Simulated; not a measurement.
**CoCH₂+ (singlet): density functionals in def2-TZVPP**

What do functionals of several rungs give for CoCH₂+ (singlet)?

Program: an electronic-structure code, Gaussian basis. Level of theory: def2-TZVPP, all electrons in the functionals, frozen cores in the correlation of double hybrids and RPA. These are calculated values, not measurements.

To be run: PBE, r2SCAN, PBE0, B3LYP, CAM-B3LYP, wB97M-V, B2PLYP, RKS PBE0, RPA-PBE.

1 further run of the same task is left out (for a known fault of the program). Runs told in other sessions of the task aren't counted.

## Step 1: What is computed

The geometry is a PBE0/def2-TZVP stationary point (not a proven minimum).

4 atoms, charge 1, spin multiplicity 1.

Atoms are counted from 1 here; the program's logs count them from 0.

Bond lengths: Co1–C2 1.688 Å, C2–H3 1.096 Å, C2–H4 1.096 Å. Angles: Co1–C2–H3 121.4°, Co1–C2–H4 121.4°, H3–C2–H4 117.2°.

No dispersion term is added; wB97M-V holds VV10 nonlocal correlation. B3LYP takes the VWN-RPA correlation.

## Step 2: PBE (unrestricted)

in.yaml reads:

```yaml
crystal:
  periodic: [false, false, false]
  atoms:
    - {symbol: Co, position_ang: [0.000000, 0.000000, 0.340324]}
    - {symbol: C, position_ang: [0.000000, 0.000000, -1.347783]}
    - {symbol: H, position_ang: [0.000000, -0.935754, -1.919035]}
    - {symbol: H, position_ang: [0.000000, 0.935754, -1.919035]}
basis:
  gaussian: {orbitals: def2-TZVPP}
total_charge: 1
magnetization: {spin_polarized: true, initial_magnetization: 0}
hamiltonian: {xc: {name: PBE}}
output: {orbitals: {seedname: orbitals}}
```

On the command line:

```bash
dft run in.yaml --threads 2 --pin off --events-out ev --progress --plain --max-ram 24576MiB --backend cuda --devices 0, --max-vram 18GiB
```

The log of the run:

```text
Functional definition: PBE
  name "PBE"
  cite "Perdew, Burke & Ernzerhof, Phys. Rev. Lett. 77, 3865 (1996) doi:10.1103/PhysRevLett.77.3865"
  parent pbe
  parameter kappa = 0.804
  parameter beta = 0.06672455060314922
  exchange = pbe_x(kappa = kappa, mu = beta*pi^2/3)
  correlation = pbe_c(beta = beta)
784 factors; their error is unknown
mean field evaluation 1: about -38619.2660 eV, gradient 1.8e2 eV
mean field evaluation 2: about -37909.6120 eV, gradient 4.0e2 eV
mean field evaluation 4: about -38627.2220 eV, gradient 1.2e2 eV
mean field evaluation 8: about -38677.7988 eV, gradient 1.6e1 eV
mean field evaluation 16: about -38678.0439 eV, gradient 1.5e1 eV
mean field evaluation 32: about -38679.0884 eV, gradient 4.8e-3 eV
mean field evaluation 64: about -38678.5221 eV, gradient 3.0e-2 eV
mean field evaluation 96: about -38679.0808 eV, gradient 5.2e-2 eV
mean field evaluation 128: about -38678.3426 eV, gradient 9.9e0 eV
mean field evaluation 160: about -38678.8199 eV, gradient 5.6e0 eV
mean field evaluation 192: about -38678.6272 eV, gradient 5.2e0 eV
mean field -38679.08844274 eV, -1421.4302826430 hartree, gradient 1.9e-6 eV, S^2 0.940489; 15 other end points of the search recorded, 0 dependent functions left out
reference -38679.08848277 eV, -1421.4302841141 hartree; 17, 17 occupied and 106, 106 virtual orbitals, 784 factors
Total energy: -38679.08848277 eV, -1421.4302841141 hartree
```

Run time: 17 s. Hardware: 1 × H100 (card shared with other runs) with 2 threads of AMD EPYC 7R13, shared host; peak host memory 0.79 GiB.

From the report: ⟨S²⟩ of the determinant 0.940 (pure singlet: 0.00). The determinant of PBE (⟨S²⟩ 0.94) is far from a pure spin state, so its energy mixes those of several spin states; that is harmless only where they are near-degenerate.

## Step 3: r2SCAN (unrestricted)

in.yaml: that of step 2 with these lines changed.

```diff
@@ -11,3 +11,2 @@
 magnetization: {spin_polarized: true, initial_magnetization: 0}
-hamiltonian: {xc: {name: PBE}}
-output: {orbitals: {seedname: orbitals}}
+hamiltonian: {xc: {name: r2SCAN}}
```

The command is unchanged.

The log of the run:

```text
Functional definition: r2SCAN
  name "r2SCAN"
  cite "Furness, Kaplan, Ning, Perdew & Sun, J. Phys. Chem. Lett. 11, 8208 (2020) doi:10.1021/acs.jpclett.0c02405"
  cite "Furness, Kaplan, Ning, Perdew & Sun, J. Phys. Chem. Lett. 11, 9248 (2020) doi:10.1021/acs.jpclett.0c03077"
  parent r2scan
  parameter k0 = 0.174
  parameter k1 = 0.065
  parameter a1 = 4.9479
  exchange = r2scan_x(k0 = k0, k1 = k1, a1 = a1)
  correlation = r2scan_c
784 factors; their error is unknown
mean field evaluation 1: about -38625.6336 eV, gradient 1.8e2 eV
mean field evaluation 2: about -37952.6081 eV, gradient 3.9e2 eV
mean field evaluation 4: about -38668.1102 eV, gradient 7.2e1 eV
mean field evaluation 8: about -38684.5542 eV, gradient 4.8e0 eV
mean field evaluation 16: about -38684.5911 eV, gradient 5.5e-1 eV
mean field evaluation 32: about -38685.6500 eV, gradient 1.1e-5 eV
mean field evaluation 64: about -38685.5354 eV, gradient 5.2e0 eV
mean field evaluation 96: about -38684.1394 eV, gradient 1.3e1 eV
mean field evaluation 128: about -38685.4479 eV, gradient 2.8e-2 eV
mean field evaluation 160: about -38685.6500 eV, gradient 1.2e-2 eV
mean field evaluation 192: about -38685.1991 eV, gradient 7.6e0 eV
mean field evaluation 224: about -38685.6367 eV, gradient 1.8e0 eV
mean field evaluation 256: about -38685.3167 eV, gradient 2.7e0 eV
mean field -38685.65004803 eV, -1421.6714171896 hartree, gradient 9.5e-6 eV, S^2 1.264792; 15 other end points of the search recorded, 0 dependent functions left out
reference -38685.65006394 eV, -1421.6714177743 hartree; 17, 17 occupied and 106, 106 virtual orbitals, 784 factors
Total energy: -38685.65006394 eV, -1421.6714177743 hartree
```

Run time: 25 s. Hardware: 1 × H100 (card shared with other runs) with 2 threads of AMD EPYC 7R13, shared host; peak host memory 0.81 GiB.

From the report: ⟨S²⟩ of the determinant 1.265 (pure singlet: 0.00). The determinant of r2SCAN (⟨S²⟩ 1.26) is far from a pure spin state, so its energy mixes those of several spin states; that is harmless only where they are near-degenerate.

## Step 4: PBE0 (unrestricted)

in.yaml: that of step 3 with these lines changed.

```diff
@@ -11,2 +11,3 @@
 magnetization: {spin_polarized: true, initial_magnetization: 0}
-hamiltonian: {xc: {name: r2SCAN}}
+hamiltonian: {xc: {name: PBE0}}
+output: {orbitals: {seedname: orbitals}}
```

Same command.

The log of the run:

```text
Functional definition: PBE0
  name "PBE0"
  cite "Adamo & Barone, J. Chem. Phys. 110, 6158 (1999) doi:10.1063/1.478522"
  cite "Perdew, Burke & Ernzerhof, Phys. Rev. Lett. 77, 3865 (1996) doi:10.1103/PhysRevLett.77.3865"
  parent pbe
  parameter a = 0.25
  parameter kappa = 0.804
  parameter beta = 0.06672455060314922
  exchange = (1 - a)*pbe_x(kappa = kappa, mu = beta*pi^2/3) + a*exact_x
  correlation = pbe_c(beta = beta)
869 factors; their error is unknown
mean field evaluation 1: about -38618.6492 eV, gradient 1.7e2 eV
mean field evaluation 2: about -37915.1387 eV, gradient 3.8e2 eV
mean field evaluation 4: about -38648.4678 eV, gradient 9.8e1 eV
mean field evaluation 8: about -38677.5671 eV, gradient 6.1e-1 eV
mean field evaluation 16: about -38677.7065 eV, gradient 7.1e-2 eV
mean field evaluation 32: about -38678.6484 eV, gradient 3.3e0 eV
mean field evaluation 64: about -38630.2175 eV, gradient 1.4e2 eV
mean field evaluation 96: about -38678.6696 eV, gradient 1.4e-4 eV
mean field evaluation 128: about -38678.7789 eV, gradient 4.4e-2 eV
mean field evaluation 160: about -38678.3815 eV, gradient 1.2e0 eV
mean field evaluation 192: about -38677.7539 eV, gradient 3.4e0 eV
mean field evaluation 224: about -38678.7794 eV, gradient 1.7e-6 eV
mean field evaluation 256: about -38677.6733 eV, gradient 1.4e1 eV
mean field evaluation 288: about -38678.7794 eV, gradient 2.4e-6 eV
mean field -38678.77944873 eV, -1421.4189273224 hartree, gradient 2.4e-6 eV, S^2 1.297981; 18 other end points of the search recorded, 0 dependent functions left out
reference -38678.77948005 eV, -1421.4189284734 hartree; 17, 17 occupied and 106, 106 virtual orbitals, 869 factors
Total energy: -38678.77948005 eV, -1421.4189284734 hartree
```

It took 16 s on 1 × H100 (card shared with other runs) with 2 threads of AMD EPYC 7R13, shared host; peak host memory 0.8 GiB.

From the report: ⟨S²⟩ of the determinant 1.298 (pure singlet: 0.00). The determinant of PBE0 (⟨S²⟩ 1.30) is far from a pure spin state, so its energy mixes those of several spin states; that is harmless only where they are near-degenerate.

The fields below are evaluated on a grid from the run's orbitals.

Frontier orbitals at PBE0/def2-TZVPP (alpha spin), with the share of their density that lies nearest to each atom:

```csv
orbital,energy (eV),lies on
HOMO,-13.99,Co1 66 %; C2 23 %
LUMO,-8.90,Co1 69 %; C2 22 %
```

ELF in a plane through or near 4 of the atoms.

Ten even steps from '0' (0.00) to '9' (1.00):
```
0000000000000000000000000000
0000000000000000000000000000
0000000000000000000000000000
0000000000121000000000000000
0000000014676300000000000000
0000000269999720000000000000
0000000489999831000000000000
0000000489999964210011100000
0000000258999865234443100000
0000000024675237365473000000
0000000024675437356473000000
0000000258999875234443100000
0000000489999964210011100000
0000000489999931000000000000
0000000269999720000000000000
0000000014676300000000000000
0000000000121000000000000000
0000000000000000000000000000
0000000000000000000000000000
0000000000000000000000000000
```
The map spans 8.3 Å across and 7.1 Å up, centred on the molecule. Atoms in the plane (x, y in Å): Co1 (1.6, 0.0), C2 (-0.1, 0.0), H3 (-0.7, -0.9), H4 (-0.7, 0.9).

log10 of the density (e/Å³) in the same plane.

Ten even steps from '0' (-4.0) to '9' (1.9):
```
0000000000000000000000000000
0000000000000000000000000000
0000000000111100000000000000
0000000112222222111111000000
0000001123333332222222100000
0000001234455544333333221000
0000012344566554444444322100
0000012345677665566665432100
0000012345677766677776532100
0000012345667877789987533210
0000012345667877789987533210
0000012345677766677776532100
0000012345677665566665432100
0000012344566554444444322100
0000001234455444333333221000
0000001122333332222221100000
0000000112222221111111000000
0000000000111100000000000000
0000000000000000000000000000
0000000000000000000000000000
```
The map spans 8.3 Å across and 7.1 Å up, centred on the molecule. Atoms in the plane (x, y in Å): Co1 (1.6, 0.0), C2 (-0.1, 0.0), H3 (-0.7, -0.9), H4 (-0.7, 0.9).

On the surface of density 0.002 e/bohr³ the electrostatic potential runs from 5.06 to 9.87 V.

The spin density lies nearest to Co1 70 % (beta excess); C2 25 %.

## Step 5: B3LYP (unrestricted)

in.yaml: that of step 4 with these lines changed.

```diff
@@ -11,3 +11,2 @@
 magnetization: {spin_polarized: true, initial_magnetization: 0}
-hamiltonian: {xc: {name: PBE0}}
-output: {orbitals: {seedname: orbitals}}
+hamiltonian: {xc: {name: B3LYP}}
```

Same command.

The log of the run:

```text
Functional definition: B3LYP
  name "B3LYP"
  cite "Stephens, Devlin, Chabalowski & Frisch, J. Phys. Chem. 98, 11623 (1994) doi:10.1021/j100096a001"
  cite "Becke, Phys. Rev. A 38, 3098 (1988) doi:10.1103/PhysRevA.38.3098"
  cite "Lee, Yang & Parr, Phys. Rev. B 37, 785 (1988) doi:10.1103/PhysRevB.37.785"
  cite "Vosko, Wilk & Nusair, Can. J. Phys. 58, 1200 (1980) doi:10.1139/p80-159"
  parameter a0 = 0.2
  parameter ax = 0.72
  parameter ac = 0.81
  exchange = (1 - a0 - ax)*slater_x + ax*b88_x + a0*exact_x
  correlation = (1 - ac)*vwn_rpa_c + ac*lyp_c
854 factors; their error is unknown
mean field evaluation 1: about -38627.4072 eV, gradient 1.8e2 eV
mean field evaluation 2: about -37917.4046 eV, gradient 3.9e2 eV
mean field evaluation 4: about -38682.0908 eV, gradient 3.6e1 eV
mean field evaluation 8: about -38686.7223 eV, gradient 1.8e0 eV
mean field evaluation 16: about -38686.8382 eV, gradient 4.8e-3 eV
mean field evaluation 32: about -38686.9101 eV, gradient 1.3e0 eV
mean field evaluation 64: about -38687.5418 eV, gradient 3.1e0 eV
mean field evaluation 96: about -38687.6703 eV, gradient 6.4e-2 eV
mean field evaluation 128: about -38687.6309 eV, gradient 1.7e-1 eV
mean field evaluation 160: about -38683.5910 eV, gradient 2.7e1 eV
mean field evaluation 192: about -38686.6541 eV, gradient 1.2e1 eV
mean field evaluation 224: about -38687.6056 eV, gradient 6.5e-1 eV
mean field -38687.73606648 eV, -1421.7480769537 hartree, gradient 5.2e-6 eV, S^2 1.151910; 15 other end points of the search recorded, 0 dependent functions left out
reference -38687.73627185 eV, -1421.7480845009 hartree; 17, 17 occupied and 106, 106 virtual orbitals, 854 factors
Total energy: -38687.73627185 eV, -1421.7480845009 hartree
```

It took 22 s on 1 × H100 (card shared with other runs) with 2 threads of AMD EPYC 7R13, shared host; peak host memory 0.8 GiB.

From the report: ⟨S²⟩ of the determinant 1.152 (pure singlet: 0.00). The determinant of B3LYP (⟨S²⟩ 1.15) is far from a pure spin state, so its energy mixes those of several spin states; that is harmless only where they are near-degenerate.

(Continued in part 2 of 2.)
